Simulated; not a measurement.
# Zr3HC2: a trial structure relaxed, part 2 of 3

Aim: relax Zr3HC2 from this start, structure listed in a database for this formula (P-3m1, No. 164), and see where it ends.

DFT r2SCAN, scalar-relativistic, plane waves, PAW. The steps go on from the part before.

## 3. The relaxation

Input file input.yaml:

```yaml
crystal:
  lattice:
    - [3.3595803239, 0.0, 0.0]
    - [-1.6797901619, 2.9094819065, 0.0]
    - [0.0, 0.0, 8.023846]
  atoms:
    - { symbol: Zr, position: [0.0, 0.0, 0.5] }
    - { symbol: Zr, position: [0.33333333, 0.66666667, 0.178085] }
    - { symbol: Zr, position: [0.66666667, 0.33333333, 0.821915] }
    - { symbol: H, position: [0.0, 0.0, 0.0] }
    - { symbol: C, position: [0.33333333, 0.66666667, 0.675583] }
    - { symbol: C, position: [0.66666667, 0.33333333, 0.324417] }
basis:
  ecutwfc: 500
kpoints:
  mp_grid: { grid: [12, 12, 6] }
hamiltonian:
  xc: r2scan
scf:
  occupations: { method: gaussian, width: 0.1 }
output:
  forces: true
  stress: true
  eigenvalues: true
relax:
  adjacent_minimum: "off"
  f_tol: 0.01
  max_steps: 80
  cell: { stress_tol: 0.05 }
```

On the command line:

```
$ dft run input.yaml --threads 1 --pin off --max-ram 2560MiB --backend cpu --events-out ev --progress --plain --runs-dir out
```

The log of the run:

```text
Warning: RAYON_NUM_THREADS=1 ignored (pool sized by the plan → 1); use --threads N
Engine: dft, aarch64-unknown-linux-gnu
Pseudopotentials: kind: paw
Pseudopotential: Zr, paw, valence charge 12, recommended cutoff 500 eV (meta_gga), Zr.paw
Pseudopotential: H, paw, valence charge 1, recommended cutoff 500 eV (meta_gga), H.paw
Pseudopotential: C, paw, valence charge 4, recommended cutoff 500 eV (meta_gga), C.paw
Functional definition: r2SCAN
  parameter k0 = 0.174
  parameter k1 = 0.065
  parameter a1 = 4.9479
  exchange = r2scan_x(k0 = k0, k1 = k1, a1 = a1)
  correlation = r2scan_c
Crystal: 6 atoms, lattice volume = 78.430 Å³
Basis set: ecut = 500 eV, 1985 PW (Γ), exchange–correlation on 100×100×240 points (64 copies of the dense FFT grid, shifted against one another)
Bands: 29, of which v1, the nominal top of the filled ones, is band 23 counted from 1 (22 counted from 0)
Symmetry: 12 space group operations
Space group: P-3m1 (ITA 164), of the structure as read, at distance tolerance 4.3e-5 Å
k-points: 100 of 864
Non-local potential: Zr, projectors of the file, l = 0: 3, l = 1: 2, l = 2: 2, l = 3: 2
Non-local potential: H, projectors of the file, l = 0: 2, l = 1: 1
Non-local potential: C, projectors of the file, l = 0: 2, l = 1: 2, l = 2: 1
PAW form: soft (Blöchl's): semilocal exchange-correlation on the pseudo side does not see the compensation charge
PAW frozen core: Zr, regenerated for the run's functional (the file was generated under x = pbe(κ = 0.804, μ = 0.2195149727645171), c = pbe(β = 0.06672455060314922))
PAW frozen core: C, regenerated for the run's functional (the file was generated under x = pbe(κ = 0.804, μ = 0.2195149727645171), c = pbe(β = 0.06672455060314922))
PAW one-centre angular grid: Zr, 590 points (default); XC on 160 Gauss nodes
PAW one-centre angular grid: H, 302 points (default); XC on 160 Gauss nodes
PAW one-centre angular grid: C, 302 points (default); XC on 239 of its mesh's 2573 points in the sphere
Initial density: superposition of atomic densities (neutral atoms: chi_scale 0, normalization atom), corrected by the library's trained network
Initial wavefunctions: pseudopotential atomic-orbital guess
Functional: x = r2scan, c = r2scan; τ floored in thin density (d = 2e-4 eV/Å³)
SCF iter   1: F=—  HF=-13109.293823 eV  |F-HF|=—  |Δ(HF+E_count)|=         —  Δρ=9.13e-3  dr2=8.28e-2  dr2_τ=2.53e-1  ethr=1.77e-3  ⟨swp⟩=4.7  Hψ=12088  notcnv=0
preconditioner: auto → Kerker (q_TF=auto, 2.487 Å⁻¹)  [metal: Δε(μ)=0.008 eV  Ē_g=7.275 eV  σ=0.100 eV  W_gap=0.05  n_scr=24 (ndim 8)  ℏωp=19.2 eV  f_vac=0.000  D(μ)=3.88/eV (n_scr^D=36)]
SCF iter   2: F=—  HF=-13109.420899 eV  |F-HF|=—  |Δ(HF+E_count)|=   1.27e-1  Δρ=5.89e-3  dr2=2.87e-2  dr2_τ=7.87e-4  ethr=1.84e-4  ⟨swp⟩=2.9  Hψ=6407  notcnv=0  defer=170
SCF iter   3: F=—  HF=-13109.420868 eV  |F-HF|=—  |Δ(HF+E_count)|=   3.06e-5  Δρ=1.79e-3  dr2=3.26e-3  dr2_τ=2.20e-4  ethr=6.38e-5  ⟨swp⟩=2.1  Hψ=3940  notcnv=0  defer=170
SCF iter   4: F=—  HF=-13109.420663 eV  |F-HF|=—  |Δ(HF+E_count)|=   2.06e-4  Δρ=8.64e-4  dr2=9.37e-4  dr2_τ=8.92e-5  ethr=7.25e-6  ⟨swp⟩=2.0  Hψ=3779  notcnv=0  defer=170
SCF iter   5: F=—  HF=-13109.420662 eV  |F-HF|=—  |Δ(HF+E_count)|=   6.58e-7  Δρ=4.15e-4  dr2=2.06e-4  dr2_τ=1.37e-6  ethr=2.08e-6  ⟨swp⟩=2.0  Hψ=3357  notcnv=0  defer=170
SCF iter   6: F=—  HF=-13109.420677 eV  |F-HF|=—  |Δ(HF+E_count)|=   1.54e-5  Δρ=9.68e-5  dr2=1.11e-5  dr2_τ=8.32e-8  ethr=4.58e-7  ⟨swp⟩=2.0  Hψ=3672  notcnv=0  defer=170
SCF iter   7: F=—  HF=-13109.420677 eV  |F-HF|=—  |Δ(HF+E_count)|=   1.24e-7  Δρ=9.84e-6  dr2=9.11e-8  dr2_τ=1.15e-8  ethr=2.22e-10  ⟨swp⟩=8.0  Hψ=14009  notcnv=0
SCF iter   8: F=-13109.420677 eV  HF=-13109.420677 eV  |F-HF|=1.94e-9  |Δ(HF+E_count)|=   9.66e-8  Δρ=2.95e-6  dr2=8.48e-9  dr2_τ=3.69e-10  ethr=2.02e-10  ⟨swp⟩=2.1  Hψ=10173  notcnv=0
SCF 1 converged in 8 iterations: F = -13109.420677 eV  dr2 = 8.48e-9
relax step   1: F+E_penalty+E_count = -13109.42067736 eV  Δ(F+E_penalty+E_count) = +0.000e0 eV  max|allowed force component| = 2.346e-1 eV/Å  Δτ_max = 0.0000 Å  P = -1.936 GPa  Ω = 78.430 Å³  (8 SCF iters, dr2 threshold 1.00e-7 eV, accepted)
Crystal: 6 atoms, lattice volume = 78.238 Å³
Basis set: ecut = 500 eV, 1949 PW (Γ), exchange–correlation on 100×100×240 points (64 copies of the dense FFT grid, shifted against one another)
Initial density: handed on by an earlier stage of this run
Initial wavefunctions: those handed on with the density
iter 1 solved again at ethr=1.25e-3 eV; its pass at ethr=3.10e-3 eV (dr2=5.61e-1 eV) is discarded
SCF iter   1: F=—  HF=-13109.147471 eV  |F-HF|=—  |Δ(HF+E_count)|=         —  Δρ=1.04e-2  dr2=5.52e-1  dr2_τ=6.49e-1  ethr=1.25e-3  ⟨swp⟩=1.0  Hψ=16343  notcnv=0
preconditioner: auto → Kerker (q_TF=auto, 2.488 Å⁻¹)  [metal: Δε(μ)=0.003 eV  Ē_g=7.332 eV  σ=0.100 eV  W_gap=0.02  n_scr=24 (ndim 8)  ℏωp=19.2 eV  f_vac=0.000  D(μ)=3.76/eV (n_scr^D=36)]
SCF iter   2: F=—  HF=-13109.384263 eV  |F-HF|=—  |Δ(HF+E_count)|=   2.37e-1  Δρ=4.54e-3  dr2=9.86e-2  dr2_τ=2.03e-3  ethr=1.23e-3  ⟨swp⟩=2.3  Hψ=3991  notcnv=0
SCF iter   3: F=—  HF=-13109.378840 eV  |F-HF|=—  |Δ(HF+E_count)|=   5.42e-3  Δρ=1.53e-3  dr2=1.24e-2  dr2_τ=9.85e-5  ethr=2.19e-4  ⟨swp⟩=1.3  Hψ=3497  notcnv=0
SCF iter   4: F=—  HF=-13109.377502 eV  |F-HF|=—  |Δ(HF+E_count)|=   1.34e-3  Δρ=5.19e-4  dr2=9.37e-4  dr2_τ=7.89e-5  ethr=2.75e-5  ⟨swp⟩=1.6  Hψ=3090  notcnv=0  defer=1
SCF iter   5: F=—  HF=-13109.377421 eV  |F-HF|=—  |Δ(HF+E_count)|=   8.15e-5  Δρ=2.95e-4  dr2=1.23e-4  dr2_τ=1.11e-5  ethr=2.08e-6  ⟨swp⟩=2.0  Hψ=3727  notcnv=0  defer=1
SCF iter   6: F=—  HF=-13109.377416 eV  |F-HF|=—  |Δ(HF+E_count)|=   5.32e-6  Δρ=7.35e-5  dr2=8.53e-6  dr2_τ=2.59e-7  ethr=2.74e-7  ⟨swp⟩=2.0  Hψ=3760  notcnv=0  defer=1
SCF iter   7: F=—  HF=-13109.377418 eV  |F-HF|=—  |Δ(HF+E_count)|=   1.89e-6  Δρ=2.22e-5  dr2=8.03e-7  dr2_τ=1.76e-8  ethr=1.89e-8  ⟨swp⟩=2.7  Hψ=4461  notcnv=0  defer=1
SCF iter   8: F=-13109.377418 eV  HF=-13109.377418 eV  |F-HF|=6.92e-9  |Δ(HF+E_count)|=   1.07e-7  Δρ=3.77e-6  dr2=9.77e-9  dr2_τ=2.55e-9  ethr=1.33e-9  ⟨swp⟩=8.4  Hψ=12717  notcnv=0
SCF 2 converged in 8 iterations: F = -13109.377418 eV  dr2 = 9.77e-9
relax step   2: F+E_penalty+E_count = -13109.37741769 eV  Δ(F+E_penalty+E_count) = +4.326e-2 eV  max|allowed force component| = 6.277e-1 eV/Å  Δτ_max = 0.0709 Å  P = +1.432 GPa  Ω = 78.238 Å³  energy of the carried Pulay correction = +9.553e-5 eV  (8 SCF iters, dr2 threshold 6.00e-7 eV, rejected (line search))
Crystal: 6 atoms, lattice volume = 78.047 Å³
iter 1 solved again at ethr=6.57e-4 eV; its pass at ethr=3.10e-3 eV (dr2=2.96e-1 eV) is discarded
SCF iter   1: F=—  HF=-13109.269351 eV  |F-HF|=—  |Δ(HF+E_count)|=         —  Δρ=7.49e-3  dr2=3.07e-1  dr2_τ=4.16e-1  ethr=6.57e-4  ⟨swp⟩=1.0  Hψ=16180  notcnv=0
preconditioner: auto → Kerker (q_TF=auto, 2.489 Å⁻¹)  [metal: Δε(μ)=0.010 eV  Ē_g=7.181 eV  σ=0.100 eV  W_gap=0.06  n_scr=24 (ndim 8)  ℏωp=19.3 eV  f_vac=0.000  D(μ)=3.87/eV (n_scr^D=36)]
SCF iter   2: F=—  HF=-13109.432578 eV  |F-HF|=—  |Δ(HF+E_count)|=   1.63e-1  Δρ=3.90e-3  dr2=6.97e-2  dr2_τ=1.07e-3  ethr=6.57e-4  ⟨swp⟩=2.2  Hψ=4403  notcnv=0
SCF iter   3: F=—  HF=-13109.428165 eV  |F-HF|=—  |Δ(HF+E_count)|=   4.41e-3  Δρ=1.26e-3  dr2=3.94e-3  dr2_τ=1.59e-4  ethr=1.55e-4  ⟨swp⟩=1.6  Hψ=3070  notcnv=0
SCF iter   4: F=—  HF=-13109.427711 eV  |F-HF|=—  |Δ(HF+E_count)|=   4.54e-4  Δρ=5.07e-4  dr2=1.01e-3  dr2_τ=6.94e-5  ethr=8.75e-6  ⟨swp⟩=2.0  Hψ=4206  notcnv=0
SCF iter   5: F=—  HF=-13109.427636 eV  |F-HF|=—  |Δ(HF+E_count)|=   7.54e-5  Δρ=2.74e-4  dr2=9.65e-5  dr2_τ=7.30e-6  ethr=2.25e-6  ⟨swp⟩=2.1  Hψ=3564  notcnv=0
SCF iter   6: F=—  HF=-13109.427635 eV  |F-HF|=—  |Δ(HF+E_count)|=   8.71e-7  Δρ=7.11e-5  dr2=4.21e-6  dr2_τ=1.90e-7  ethr=2.14e-7  ⟨swp⟩=2.1  Hψ=3761  notcnv=0
SCF iter   7: F=—  HF=-13109.427635 eV  |F-HF|=—  |Δ(HF+E_count)|=   6.69e-7  Δρ=1.69e-5  dr2=2.98e-7  dr2_τ=7.71e-9  ethr=9.36e-9  ⟨swp⟩=2.0  Hψ=3777  notcnv=0
SCF iter   8: F=—  HF=-13109.427636 eV  |F-HF|=—  |Δ(HF+E_count)|=   8.22e-8  Δρ=2.53e-6  dr2=4.46e-9  dr2_τ=6.93e-10  ethr=6.62e-10  ⟨swp⟩=2.2  Hψ=4752  notcnv=0
SCF iter   9: F=—  HF=-13109.427636 eV  |F-HF|=—  |Δ(HF+E_count)|=   3.94e-9  Δρ=7.87e-7  dr2=1.39e-9  dr2_τ=1.88e-11  ethr=9.90e-12  ⟨swp⟩=2.4  Hψ=4516  notcnv=0
SCF iter  10: F=-13109.427636 eV  HF=-13109.427636 eV  |F-HF|=1.09e-11  |Δ(HF+E_count)|=  2.15e-10  Δρ=1.76e-7  dr2=2.47e-11  dr2_τ=2.56e-12  ethr=1.00e-12  ⟨swp⟩=7.3  Hψ=13814  notcnv=0
SCF 3 converged in 10 iterations: F = -13109.427636 eV  dr2 = 2.47e-11
relax step   3: F+E_penalty+E_count = -13109.42763557 eV  Δ(F+E_penalty+E_count) = -6.958e-3 eV  max|allowed force component| = 2.868e-2 eV/Å  Δτ_max = 0.0140 Å  P = -0.488 GPa  Ω = 78.047 Å³  energy of the carried Pulay correction = +1.910e-4 eV  (10 SCF iters, accepted)
Crystal: 6 atoms, lattice volume = 77.858 Å³
iter 1 solved again at ethr=2.42e-7 eV; its pass at ethr=3.10e-3 eV (dr2=1.09e-4 eV) is discarded
SCF iter   1: F=—  HF=-13109.427664 eV  |F-HF|=—  |Δ(HF+E_count)|=         —  Δρ=3.00e-4  dr2=1.01e-4  dr2_τ=4.68e-4  ethr=2.42e-7  ⟨swp⟩=2.5  Hψ=15433  notcnv=0
preconditioner: auto → Kerker (q_TF=auto, 2.490 Å⁻¹)  [metal: Δε(μ)=0.003 eV  Ē_g=7.238 eV  σ=0.100 eV  W_gap=0.02  n_scr=24 (ndim 8)  ℏωp=19.3 eV  f_vac=0.000  D(μ)=3.90/eV (n_scr^D=36)]
SCF iter   2: F=—  HF=-13109.428118 eV  |F-HF|=—  |Δ(HF+E_count)|=   4.53e-4  Δρ=1.88e-4  dr2=3.98e-5  dr2_τ=7.91e-7  ethr=2.25e-7  ⟨swp⟩=2.0  Hψ=5155  notcnv=0
SCF iter   3: F=—  HF=-13109.428115 eV  |F-HF|=—  |Δ(HF+E_count)|=   3.30e-6  Δρ=7.67e-5  dr2=5.42e-6  dr2_τ=6.55e-7  ethr=8.84e-8  ⟨swp⟩=2.0  Hψ=3948  notcnv=0
SCF iter   4: F=—  HF=-13109.428114 eV  |F-HF|=—  |Δ(HF+E_count)|=   4.57e-7  Δρ=2.50e-5  dr2=8.62e-7  dr2_τ=9.48e-8  ethr=1.20e-8  ⟨swp⟩=2.0  Hψ=3878  notcnv=0
SCF iter   5: F=-13109.428114 eV  HF=-13109.428114 eV  |F-HF|=1.13e-7  |Δ(HF+E_count)|=   1.60e-7  Δρ=1.22e-5  dr2=2.57e-7  dr2_τ=3.12e-9  ethr=1.33e-9  ⟨swp⟩=4.2  Hψ=8997  notcnv=0
SCF 4 converged in 5 iterations: F = -13109.428114 eV  dr2 = 2.57e-7
relax step   4: F+E_penalty+E_count = -13109.42811415 eV  Δ(F+E_penalty+E_count) = -4.786e-4 eV  max|allowed force component| = 5.752e-3 eV/Å  Δτ_max = 0.0026 Å  P = -0.057 GPa  Ω = 77.858 Å³  energy of the carried Pulay correction = +2.854e-4 eV  (5 SCF iters, dr2 threshold 6.00e-7 eV, accepted)
Crystal: 6 atoms, lattice volume = 77.820 Å³
iter 1 solved again at ethr=3.15e-8 eV; its pass at ethr=3.10e-3 eV (dr2=1.42e-5 eV) is discarded
SCF iter   1: F=—  HF=-13109.428097 eV  |F-HF|=—  |Δ(HF+E_count)|=         —  Δρ=9.75e-5  dr2=1.37e-5  dr2_τ=6.35e-5  ethr=3.15e-8  ⟨swp⟩=2.0  Hψ=15368  notcnv=0
preconditioner: auto → Kerker (q_TF=auto, 2.490 Å⁻¹)  [metal: Δε(μ)=0.003 eV  Ē_g=7.238 eV  σ=0.100 eV  W_gap=0.02  n_scr=24 (ndim 8)  ℏωp=19.3 eV  f_vac=0.000  D(μ)=3.89/eV (n_scr^D=36)]
SCF iter   2: F=—  HF=-13109.428144 eV  |F-HF|=—  |Δ(HF+E_count)|=   4.70e-5  Δρ=5.46e-5  dr2=3.12e-6  dr2_τ=6.68e-8  ethr=3.04e-8  ⟨swp⟩=2.0  Hψ=5137  notcnv=0
SCF iter   3: F=—  HF=-13109.428144 eV  |F-HF|=—  |Δ(HF+E_count)|=   6.72e-8  Δρ=1.50e-5  dr2=5.95e-7  dr2_τ=2.29e-8  ethr=6.92e-9  ⟨swp⟩=2.0  Hψ=3790  notcnv=0
SCF iter   4: F=—  HF=-13109.428144 eV  |F-HF|=—  |Δ(HF+E_count)|=   9.84e-9  Δρ=7.14e-6  dr2=9.50e-8  dr2_τ=2.68e-9  ethr=1.32e-9  ⟨swp⟩=1.9  Hψ=3188  notcnv=0
SCF iter   5: F=-13109.428144 eV  HF=-13109.428144 eV  |F-HF|=1.30e-8  |Δ(HF+E_count)|=   3.17e-9  Δρ=3.43e-6  dr2=2.28e-8  dr2_τ=7.42e-10  ethr=7.11e-11  ⟨swp⟩=4.0  Hψ=8812  notcnv=0
SCF 5 converged in 5 iterations: F = -13109.428144 eV  dr2 = 2.28e-8
relax step   5: F+E_penalty+E_count = -13109.42814390 eV  Δ(F+E_penalty+E_count) = -2.975e-5 eV  max|allowed force component| = 6.816e-3 eV/Å  Δτ_max = 0.0007 Å  P = +0.006 GPa  Ω = 77.820 Å³  energy of the carried Pulay correction = +3.046e-4 eV  (5 SCF iters, dr2 threshold 3.20e-8 eV, accepted)
Initial wavefunctions: pseudopotential atomic-orbital guess (no wavefunctions were taken with the density)
iter 1 solved again at ethr=1.93e-8 eV; its pass at ethr=3.10e-3 eV (dr2=8.70e-6 eV) is discarded
SCF iter   1: F=—  HF=-13109.427841 eV  |F-HF|=—  |Δ(HF+E_count)|=         —  Δρ=2.40e-5  dr2=6.79e-8  dr2_τ=4.54e-7  ethr=1.93e-8  ⟨swp⟩=3.4  Hψ=20285  notcnv=0
SCF iter   2: F=—  HF=-13109.427840 eV  |F-HF|=—  |Δ(HF+E_count)|=   1.19e-6  Δρ=1.24e-5  dr2=2.01e-8  dr2_τ=1.95e-8  ethr=1.51e-10  ⟨swp⟩=2.0  Hψ=5131  notcnv=0
SCF iter   3: F=—  HF=-13109.427840 eV  |F-HF|=—  |Δ(HF+E_count)|=   2.79e-8  Δρ=1.08e-6  dr2=1.21e-9  dr2_τ=1.58e-10  ethr=4.47e-11  ⟨swp⟩=3.0  Hψ=5283  notcnv=0
SCF iter   4: F=—  HF=-13109.427840 eV  |F-HF|=—  |Δ(HF+E_count)|=  3.38e-10  Δρ=3.73e-7  dr2=2.65e-10  dr2_τ=1.70e-11  ethr=2.68e-12  ⟨swp⟩=2.0  Hψ=3948  notcnv=0
SCF iter   5: F=-13109.427840 eV  HF=-13109.427840 eV  |F-HF|=0.00e0  |Δ(HF+E_count)|=  6.18e-11  Δρ=1.77e-7  dr2=1.66e-11  dr2_τ=4.36e-12  ethr=1.00e-12  ⟨swp⟩=4.5  Hψ=10633  notcnv=0
SCF 6 converged in 5 iterations: F = -13109.427840 eV  dr2 = 1.66e-11
relax step   6: F+E_penalty+E_count = -13109.42783972 eV  Δ(F+E_penalty+E_count) = +3.042e-4 eV  max|allowed force component| = 6.821e-3 eV/Å  Δτ_max = 0.0000 Å  P = +0.005 GPa  Ω = 77.820 Å³  stress off target by 3.14e-2 GPa  SCF on the basis re-selected at this cell (its energy is not comparable with the rows above)  (5 SCF iters)
basis re-selected at this cell: Δ(F+E_penalty+E_count) = +3.042e-4 eV, ΔP = -0.001 GPa vs the last step (what re-selecting the basis moved, of the pressure what is left beyond the Pulay correction that the steps carried, after the strain that the cell walked since its last selection, with what the two solves' SCF thresholds leave and, on support functions, any second-order correction that the steps lacked; it is no measure of the basis error at this ecutwfc). This SCF's stress stands 3.14e-2 GPa from its target on what of the cell is left free (relax.cell.stress_tol is 5.00e-2 GPa) and its largest allowed force component is 6.82e-3 eV/Å (relax.f_tol is 1.00e-2 eV/Å): within both
SCF converged after 5 iterations
Free energy (F): -13109.427840 eV
Harris-Foulkes:  -13109.427840 eV  (|F-HF|=0.00e0)
Internal energy: -13109.408397 eV  (E = F + TS)
E sigma→0 (E₀):  -13109.418118 eV
Entropy (-TS):   -0.019443 eV (-3.241 meV/atom)
Fermi energy:    14.571432 eV
--- Per-component energies (eV) ---
  E_band       = -236.283455
  E_kinetic    = 1192.091818
  E_local      = -1983.132336  (includes V_loc(G=0)·N_el)
  E_nonlocal   = 288.445907
  E_hartree    = 628.328594
  E_xc         = -574.778012
  E_vxc        = -781.248146  (∫ρ·V_xc dr)
  E_paw        = -9112.808275  (= ΣΔE_a)
  E_vpaw       = -253.558376  (= ΣTr[D̂ρ^β])
  E_aug_tail   = -0.000359  (compensation charges beyond the density's cutoff)
  E_vtau       = 44.460827  (kinetic-family band-sum trace: ∫τ·v_τ [+ j·A + Jᵃ·Aᵃ] dr)
  E_ewald      = -3547.011961
  E_core_change = -0.543772  (= ΣΔE_core)
  E_smearing   = -0.019443  (= −TS)
  E_closure    = -0.000000  (closes the sum)
  Σ components = -13109.427840   (vs F -13109.427840, Δ=0.00e0)
--- Forces (eV/Å), atoms counted from 1 ---
  atom   1  Zr     0.00000000     0.00000000     0.00000000
  atom   2  Zr    -0.00000000    -0.00000000     0.00225397
  atom   3  Zr     0.00000000     0.00000000    -0.00225397
  atom   4  H      0.00000000     0.00000000     0.00000000
  atom   5  C     -0.00000000    -0.00000000     0.00682135
  atom   6  C      0.00000000     0.00000000    -0.00682135
  max |Σ_I F_I| component: 9.25e-18 eV/Å
--- Stress (GPa, compression-positive) ---
       -0.008941       0.000000       0.000000
        0.000000      -0.008941       0.000000
        0.000000       0.000000       0.031414
  P = ⅓ Tr σ = 0.0045 GPa (0.045 kbar)
--- Band table (eV; the first three rows and the last of 100) ---
  k-point 0: bands = ["-35.7023", "-35.6575", "-35.4812", "-13.4099", "-13.2932", "-12.8150", "-12.8150", "-12.7956", "-12.7956", "-12.6176", "-12.5797", "-12.5797", "2.6970", "4.1859", "7.5033", "10.3377", "11.3518", "11.3724", "11.3724", "12.4218", "12.4218", "15.3806", "15.3806", "15.7981", "17.3749", "17.3749", "17.4792", "17.4792", "17.7539"]
  k-point 1: bands = ["-35.6998", "-35.6605", "-35.4806", "-13.4717", "-13.2086", "-12.8174", "-12.8174", "-12.7929", "-12.7929", "-12.6408", "-12.5799", "-12.5799", "2.7381", "4.1092", "7.6264", "9.9735", "11.3515", "11.3515", "11.7224", "12.4653", "12.4653", "15.4300", "15.4300", "15.6647", "17.0436", "17.0436", "17.3919", "17.3919", "17.5796"]
  k-point 2: bands = ["-35.6934", "-35.6682", "-35.4794", "-13.5353", "-13.0877", "-12.8209", "-12.8209", "-12.7888", "-12.7888", "-12.6992", "-12.5805", "-12.5805", "2.8336", "3.9472", "7.9278", "9.4190", "11.3132", "11.3132", "12.2619", "12.5506", "12.5506", "15.3672", "15.5521", "15.5521", "16.6494", "16.6494", "17.1229", "17.1229", "17.4214"]
  k-point 99: bands = ["-35.5983", "-35.5983", "-35.4229", "-13.3596", "-13.3596", "-13.3484", "-13.1568", "-13.0857", "-13.0857", "-12.8508", "-12.8508", "-12.7575", "4.2286", "4.2286", "8.8852", "10.2841", "11.0960", "11.0960", "11.6089", "11.8185", "11.8185", "14.2152", "14.2152", "15.3109", "17.1366", "17.1366", "17.6113", "18.6498", "19.7416"]
--- Relaxed structure (5 steps of the walk, 4 accepted, 1 SCFs on fresh bases) ---
  F+E_penalty+E_count = -13109.42783972 eV   max|allowed force component| = 6.821e-3 eV/Å   (the final SCF, on the basis selected at the relaxed cell)
  cell:  # Å, volume = 77.8199 Å³
    - [3.3465239007782666, -2.8755239958646147e-11, -2.4311242356824862e-33]
    - [-1.6732619503642305, 2.898174712460151, 2.9623504421269195e-33]
    - [-7.746840830405738e-33, 6.739003074447248e-33, 8.023650128769503]
  atoms:
    - { symbol: Zr, position: [-1.3962107592178597e-35, 5.5162454066980346e-36, 0.5] }
    - { symbol: Zr, position: [0.3333333333333333, 0.6666666666666665, 0.17960035610483588] }
    - { symbol: Zr, position: [0.6666666666666666, 0.33333333333333326, 0.8203996438951642] }
    - { symbol: H, position: [4.666353143241346e-35, -1.6548736220046587e-35, 7.206533608184104e-20] }
    - { symbol: C, position: [0.3333333333333333, 0.6666666666666665, 0.6746917388285011] }
    - { symbol: C, position: [0.6666666666666666, 0.33333333333333326, 0.325308261171499] }
```

Wall time 3.1 min (1 thread of Arm Neoverse V1, shared host); peak memory 0.67 GiB.

The steps of the relaxation:

```csv
step,energy from step 1 (eV/cell),largest force component (eV/Å),pressure (GPa),volume (Å³)
1,0.0000,0.2346,-1.94,78.43
2,0.0433,0.6277,1.43,78.24
3,-0.0070,0.0287,-0.49,78.05
4,-0.0074,0.0058,-0.06,77.86
5,-0.0075,0.0068,0.01,77.82
6,-0.0072,0.0068,0.00,77.82
```

Step 1 is the start. Step 6 repeats the geometry before it on a plane-wave basis chosen anew for that cell, so its energy need not be comparable with the rows above. Step 2 was tried and not accepted.

|  | before | after | change |
| --- | --- | --- | --- |
| a (Å) | 3.360 | 3.347 | -0.4 % |
| b (Å) | 3.360 | 3.347 | -0.4 % |
| c (Å) | 8.024 | 8.024 | 0.0 % |
| volume (Å³/atom) | 13.07 | 12.97 | -0.8 % |
| shortest distance (Å) | 2.267 | 2.258 | -0.4 % |
| space group (0.01 Å) | P-3m1 | P-3m1 | same |

Forces and stress were held to the start's 12 operations: a distortion of lower symmetry was not tested.

[end of part 2 of 3]
